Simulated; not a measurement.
# The first electron to leave Ca

Aim: remove one electron from each of the outer sub-shells of Ca ([Ar] 4s2) in turn, let the ion relax, and find the cheapest removal. The parent's configuration is the lowest that an earlier search found at this level.

Program: a radial shooting solver on a logarithmic mesh, Libxc functionals. Level of theory: scalar-relativistic Kohn-Sham, PBEsol, spin-polarised, spherical densities, finite nucleus; open shells are filled with parallel spins first. These are calculated values, not measurements, unless marked.

2 further runs of the same task are left out: 2 set aside as unsound or not needed.

## (1) The system

```
element            : calcium (Z = 20)
charge             : 0
electrons          : 20
configuration      : [Ar] 4s2
nuclear rms radius : 3.4776 fm
```

The outer shells:

Ca
```
[Ar] core
4s [↑↓]
```

## (2) The parent, Ca

Settings of this run:

```text
Z 20
configuration [Ar] 4s2
relativity scalar-relativistic
functional pbe_sol,pbe_sol
spin polarised
nucleus finite rms 3.4776 fm
c 137.035999084
```

## (3) Remove 4s: [Ar] 4s1

Changes since step 2:

```diff
@@ -1,3 +1,3 @@
 Z 20
-configuration [Ar] 4s2
+configuration [Ar] 4s1
 relativity scalar-relativistic
```

## (4) Remove 3p: [Ne] 3s2 3p5 4s2

Changes since step 3:

```diff
@@ -1,3 +1,3 @@
 Z 20
-configuration [Ar] 4s1
+configuration [Ne] 3s2 3p5 4s2
 relativity scalar-relativistic
```

## (5) Remove 3s: [Ne] 3s1 3p6 4s2

Changes since step 4:

```diff
@@ -1,3 +1,3 @@
 Z 20
-configuration [Ne] 3s2 3p5 4s2
+configuration [Ne] 3s1 3p6 4s2
 relativity scalar-relativistic
```

## (6) Remove 2p: [He] 2s2 2p5 3s2 3p6 4s2

Changes since step 5:

```diff
@@ -1,3 +1,3 @@
 Z 20
-configuration [Ne] 3s1 3p6 4s2
+configuration [He] 2s2 2p5 3s2 3p6 4s2
 relativity scalar-relativistic
```

## (7) Ion rearranged (move 4s to 4p after a removal): [Ar] 4p1

Settings of this run:

```text
Z 20
configuration [Ar] 4p1
relativity scalar-relativistic
functional pbe_sol,pbe_sol
spin polarised
nucleus finite rms 3.4776 fm
c 137.035999084
```

## (8) Ion rearranged (move 4s to 3d after a removal): [Ar] 3d1

Changes since step 7:

```diff
@@ -1,3 +1,3 @@
 Z 20
-configuration [Ar] 4p1
+configuration [Ar] 3d1
 relativity scalar-relativistic
```

Before running it: what results should come out? Wanted: for each run, case; final configuration; Δ-SCF; −ε of the level emptied.

As calculated:

```csv
case,final configuration,Δ-SCF (eV),−ε of the level emptied (eV)
remove 4s,[Ar] 4s1,6.044,3.765
ion rearranged (move 4s to 3d after a removal),[Ar] 3d1,7.448,-
ion rearranged (move 4s to 4p after a removal),[Ar] 4p1,9.111,-
remove 3p,[Ne] 3s2 3p5 4s2,34.277,27.949
remove 3s,[Ne] 3s1 3p6 4s2,53.703,46.958
remove 2p,[He] 2s2 2p5 3s2 3p6 4s2,356.65,334.47
```

What this shows: The 4s electron leaves first, at 6.044 eV; the next cheapest, 3p, costs 34.277 eV. 4s is also the highest occupied level of the parent. NIST lists 6.113 eV (measured), between the same two configurations. 

**Sources of the measured values.**

NIST reports: ionisation energy of Ca 6.11316 eV.

Cost: 7 timed runs behind this took 0.08 to 2.6 s of wall time each (median 0.09 s), on one thread (processor not recorded).
